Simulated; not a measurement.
# BAsO4: where the electrons are, part 3 of 3

Aim: see in BAsO4 how the density differs from that of free atoms, which states sit where, how compression changes the bonding charge, how the density follows a moved atom, where a hole goes and how the functional moves the density. The geometry is as listed and is not relaxed.

DFT PBE, scalar-relativistic, plane waves, PAW. The steps go on from the part before.

## (8) The same cell with LDA

input.yaml

```yaml
crystal:
  lattice:
    - [4.458, 0.0, 0.0]
    - [0.0, 4.458, 0.0]
    - [-2.229, -2.229, 3.398]
  atoms:
    - { symbol: B, position: [0.25, 0.75, 0.5] }
    - { symbol: As, position: [0.0, 0.0, 0.0] }
    - { symbol: O, position: [0.3, 0.4, 0.28] }
    - { symbol: O, position: [0.12, 0.7, 0.72] }
    - { symbol: O, position: [0.98, 0.88, 0.28] }
    - { symbol: O, position: [0.6, 0.02, 0.72] }
basis:
  ecutwfc: 420
  fft_grid_basis: typed
kpoints:
  mp_grid: { grid: [8, 8, 8] }
hamiltonian:
  xc: lda
  pseudopotentials: { kind: paw }
scf:
  occupations: { method: gaussian, width: 0.05 }
output:
  forces: true
  stress: true
  eigenvalues: true
  bader: true
  write_density: true
  volumetric_format: npy
```

The run is started by

```console
$ dft run input.yaml --threads 2 --pin off --max-ram 4096MiB --backend cpu --events-out ev --progress --plain --runs-dir out
```

The program printed:

```text
Warning: RAYON_NUM_THREADS=2 ignored (pool sized by the plan → 2); use --threads N
Engine: dft, aarch64-unknown-linux-gnu
Pseudopotentials: kind: paw
Pseudopotential: B, paw, valence charge 3, recommended cutoff 420 eV (normal), B.paw
Pseudopotential: As, paw, valence charge 15, recommended cutoff 420 eV (normal), As.paw
Pseudopotential: O, paw, valence charge 6, recommended cutoff 420 eV (normal), O.paw
Functional definition: SPW92
  exchange = slater_x
  correlation = pw_c
Crystal: 6 atoms, lattice volume = 67.531 Å³
Basis set: ecut = 420 eV, 1323 PW (Γ)
Bands: 27, of which v1, the nominal top of the filled ones, is band 21 counted from 1 (20 counted from 0)
Symmetry: 4 space group operations
Space group: I-4 (ITA 82), of the structure as read, at distance tolerance 4.1e-5 Å
k-points: 78 of 512 (time reversal used)
Non-local potential: B, projectors of the file, l = 0: 2, l = 1: 2, l = 2: 1
Non-local potential: As, projectors of the file, l = 0: 2, l = 1: 2, l = 2: 3, l = 3: 1
Non-local potential: O, projectors of the file, l = 0: 2, l = 1: 2, l = 2: 1
PAW form: soft (Blöchl's): semilocal exchange-correlation on the pseudo side does not see the compensation charge
PAW frozen core: B, regenerated for the run's functional, and the local potential with it (the file was generated under x = pbe(κ = 0.804, μ = 0.2195149727645171), c = pbe(β = 0.06672455060314922))
PAW frozen core: As, regenerated for the run's functional, and the local potential with it (the file was generated under x = pbe(κ = 0.804, μ = 0.2195149727645171), c = pbe(β = 0.06672455060314922))
PAW frozen core: O, regenerated for the run's functional, and the local potential with it (the file was generated under x = pbe(κ = 0.804, μ = 0.2195149727645171), c = pbe(β = 0.06672455060314922))
PAW one-centre angular grid: B, 110 points (default); XC on 64 Gauss nodes
PAW one-centre angular grid: As, 590 points (default); XC on 64 Gauss nodes
PAW one-centre angular grid: O, 110 points (default); XC on 64 Gauss nodes
Initial density: superposition of atomic densities (neutral atoms: chi_scale 0, normalization atom), corrected by the library's trained network
Initial wavefunctions: pseudopotential atomic-orbital guess
Functional: x = slater, c = lda
SCF iter   1: F=—  HF=-7144.581229 eV  |F-HF|=—  |Δ(HF+E_count)|=         —  Δρ=1.41e-2  dr2=1.15e-1  ethr=1.77e-3  ⟨swp⟩=6.1  Hψ=9676  notcnv=0  defer=18
preconditioner: auto → none  [insulator: Δε(μ)=4.923 eV  Ē_g=16.383 eV  σ=0.050 eV  W_gap=1.00  n_scr=14 (ndim 8)  ℏωp=25.6 eV  f_vac=0.161  D(μ)=0.00/eV (n_scr^D=0)  ε∞_Penn≈3.4]
SCF iter   2: F=—  HF=-7144.552274 eV  |F-HF|=—  |Δ(HF+E_count)|=   2.90e-2  Δρ=6.51e-3  dr2=1.52e-2  ethr=2.73e-4  ⟨swp⟩=2.3  Hψ=4114  notcnv=0  defer=129
SCF iter   3: F=—  HF=-7144.546946 eV  |F-HF|=—  |Δ(HF+E_count)|=   5.33e-3  Δρ=1.59e-3  dr2=7.20e-4  ethr=3.61e-5  ⟨swp⟩=2.0  Hψ=3372  notcnv=0  defer=51
automatic band count: iteration 3 solves 26 bands in place of 27: the levels show a gap, and the empty bands left out lie too high to hold charge; the band table lists the bands solved (type scf.n_extra_bands for more)
SCF iter   4: F=—  HF=-7144.546719 eV  |F-HF|=—  |Δ(HF+E_count)|=   2.27e-4  Δρ=3.02e-4  dr2=4.09e-5  ethr=1.72e-6  ⟨swp⟩=2.0  Hψ=3207  notcnv=0  defer=51
SCF iter   5: F=—  HF=-7144.546702 eV  |F-HF|=—  |Δ(HF+E_count)|=   1.74e-5  Δρ=4.73e-5  dr2=9.36e-7  ethr=9.74e-8  ⟨swp⟩=2.0  Hψ=3606  notcnv=0  defer=51
SCF iter   6: F=-7144.546701 eV  HF=-7144.546701 eV  |F-HF|=3.93e-9  |Δ(HF+E_count)|=   1.91e-7  Δρ=1.66e-5  dr2=5.47e-8  ethr=2.38e-10  ⟨swp⟩=8.7  Hψ=9317  notcnv=0
SCF 1 converged in 6 iterations: F = -7144.546701 eV  dr2 = 5.47e-8
SCF converged after 6 iterations
Free energy (F): -7144.546701 eV
Harris-Foulkes:  -7144.546701 eV  (|F-HF|=3.93e-9)
Internal energy: -7144.546701 eV  (E = F + TS)
E sigma→0 (E₀):  -7144.546701 eV
Fermi energy:    6.008983 eV
--- Per-component energies (eV) ---
  E_band       = -432.362068
  E_kinetic    = 853.654895
  E_local      = -4107.342107  (includes V_loc(G=0)·N_el)
  E_nonlocal   = -445.535743
  E_hartree    = 1845.969284
  E_xc         = -397.405386
  E_vxc        = -486.428155  (∫ρ·V_xc dr)
  E_paw        = -2424.897078  (= ΣΔE_a)
  E_vpaw       = 61.334588  (= ΣTr[D̂ρ^β])
  E_aug_tail   = 0.010215  (compensation charges beyond the density's cutoff)
  E_ewald      = -2471.509531
  E_core_change = 2.508750  (= ΣΔE_core)
  E_smearing   = -0.000000  (= −TS)
  E_closure    = -0.000000  (closes the sum)
  Σ components = -7144.546701   (vs F -7144.546701, Δ=0.00e0)
--- Forces (eV/Å), atoms counted from 1 ---
  atom   1  B      0.00000000    -0.00000000     0.00000000
  atom   2  As     0.00000000     0.00000000     0.00000000
  atom   3  O     -0.02873393     1.58379888     0.42656245
  atom   4  O      1.58379888     0.02873393    -0.42656245
  atom   5  O      0.02873393    -1.58379888     0.42656245
  atom   6  O     -1.58379888    -0.02873393    -0.42656245
  max |Σ_I F_I| component: 5.55e-17 eV/Å
--- Stress (GPa, compression-positive) ---
        0.095656       0.000008      -0.000000
       -0.000008       0.095656       0.000000
       -0.000000      -0.000000       1.549010
  P = ⅓ Tr σ = 0.5801 GPa (5.801 kbar)
--- Band table (eV; the first three rows and the last of 78) ---
  k-point 0: bands = ["-32.0908", "-32.0727", "-32.0727", "-31.9724", "-31.9366", "-16.9907", "-13.6200", "-13.6200", "-13.2409", "-7.1343", "-3.1518", "-3.1518", "-2.1412", "0.3145", "1.0725", "1.8776", "2.5481", "2.5481", "2.9510", "3.0415", "3.0415", "8.5308", "11.4438", "13.3184", "13.3184", "13.8610"]
  k-point 1: bands = ["-32.0908", "-32.0726", "-32.0726", "-31.9724", "-31.9366", "-16.8943", "-13.6397", "-13.6397", "-13.4679", "-6.8698", "-3.0239", "-3.0239", "-2.3051", "0.4102", "1.1249", "1.7838", "2.4402", "2.4402", "2.6684", "3.0634", "3.0634", "8.8888", "11.6502", "12.9990", "12.9990", "13.8559"]
  k-point 2: bands = ["-32.0909", "-32.0723", "-32.0723", "-31.9725", "-31.9366", "-16.6128", "-14.0299", "-13.6864", "-13.6864", "-6.2006", "-2.7371", "-2.6864", "-2.6864", "0.6637", "1.1035", "1.6396", "2.0885", "2.0885", "2.1138", "3.1853", "3.1853", "9.6680", "12.0992", "12.3766", "12.3766", "13.9214"]
  k-point 77: bands = ["-32.0907", "-32.0730", "-32.0723", "-31.9720", "-31.9364", "-15.9647", "-15.0626", "-13.7723", "-13.4659", "-5.6463", "-4.1721", "-2.3306", "-1.7780", "0.3320", "0.6594", "1.6789", "1.8028", "2.7527", "2.9147", "2.9768", "3.3154", "9.8847", "11.9514", "12.6463", "13.2184", "15.3028"]
--- Bader charges: 6 sites ---
  site symbol  charge [e]  shift [e]
     0      B      2.3488     0.0005
     1     As      2.8090     0.0325
     2      O     -1.2894     0.0080
     3      O     -1.2894     0.0080
     4      O     -1.2894     0.0080
     5      O     -1.2894     0.0080
  estimated error of the sums over rays = 6.0e-4 e
```

Run time: 51 s. Hardware: 2 threads of Arm Neoverse N1, shared host; peak memory 0.42 GiB.

Density with LDA less that of the base run, valid outside the PAW spheres.

The difference in a lattice plane of the grid's cell (edges 4.46 and 4.64 Å, at 0.000 of the third edge), which holds As and O.

Values in 10⁻³ e/Å³, 12 rows by 12 columns:
```
 -2.59   9.51   1.68   1.22   2.48   2.89   2.60   0.37  -4.99  -3.21  11.37   0.43
  8.29   2.25   0.95   2.22   2.84   2.62  -2.46 -15.87 -14.74  -7   8.50   9.90
  2.75   2.15   2.53   2.77   2.50  -1.12 -15.71  -6.45  -2.39 -13.19   0.79   3.93
  3.12   3.23   3.18   2.81   2.27  -6.20  -8.13 -22.11 -25.45  -6.02   1.99   3.12
  3.37   3.29   2.60   2.69   3.61  -2.62 -16.56 -23.96  -7.38   1.59   2.67   2.94
 -1.23  -6.97  -2.92   3.09   4.83   3.43  -1.23   0.04   1.55   2.20   2.48   2.48
-24.19 -23.60  -7.79   2.93   3.96   3.40   2.18   1.57   1.68   1.85   1.71  -6.07
-27.20 -20.01  -4.58   2.28   3.15   2.51   1.84   1.45   1.45   1.58  -0.63 -19.14
-13.18  -6.25   0.33   2.64   2.94   2.17   1.57   1.35   1.44   1.86  -1.33 -12.91
  7.90   9.20   8.30   4.55   2.71   2.09   1.63   1.59   1.89   2.63   1.62   0.33
 -0.23  -1.97  10.06   3.67   2.08   2.04   1.92   2.04   2.51   2.94   4.38  10.87
-26.52  -2.40   8.87   1.04   2.04   2.32   2.52   2.32   2.04   1.04   8.87  -2.40
```
Columns run along the first of these edges and rows up along the second, over one cell in 12 and 12 even steps from the bottom left corner. Atoms in the plane (fractional): As at (0.00, 0.00), O at (0.60, 0.72).

> What differs between the two levels of theory?

LDA has more density at the edge of the As core regions (up to 0.008 e/Å³) and less at the edge of the O core regions (by 0.02 e/Å³). Bader charges are B +2.37, As +2.87 and O −1.31 e with PBE and B +2.35, As +2.81 and O −1.29 e with LDA. The gap on the mesh is 5.22 eV with PBE and 5.04 eV with LDA.

## (9) Results

What follows sums up all 3 parts.

```
                         quantity                                                      value
                  gap on the mesh                                                    5.22 eV
                         pressure                                                   10.0 GPa
                    Bader charges                               B +2.37, As +2.87, O -1.31 e
      the top of the valence band                                           O 2p (over 95 %)
the bottom of the conduction band                  As 4s (40 %), O 2p (30 %) and O 2s (20 %)
                   at 94 % volume  24.8 GPa, gap 5.82 eV, Bader B +2.39, As +2.95, O -1.33 e
stiffness against the shift of O6                                                 31.1 eV/Å²
                         with LDA                    gap 5.04 eV, 0.6 GPa, 51 s against 55 s
```

What this shows: B–O goes from 1.49 to 1.46 Å with the volume, and the deformation density at its midpoint from +0.35 to +0.39 e/Å³. In space (atomic cells sized by Bader volumes, not orbital character) the change of density that the hole brings, screening included, divides as O about 95 %, As little and B little; this need not match the band edge's orbital character. LDA has more density at the edge of the As core regions (up to 0.008 e/Å³) and less at the edge of the O core regions (by 0.02 e/Å³).

The gaps are Kohn-Sham values of a semilocal functional, not quasiparticle or optical gaps. Such gaps usually fall short of the measured ones. In a charged cell the pressure and stress hold a term of the neutralising background, so they aren't those of the solid.
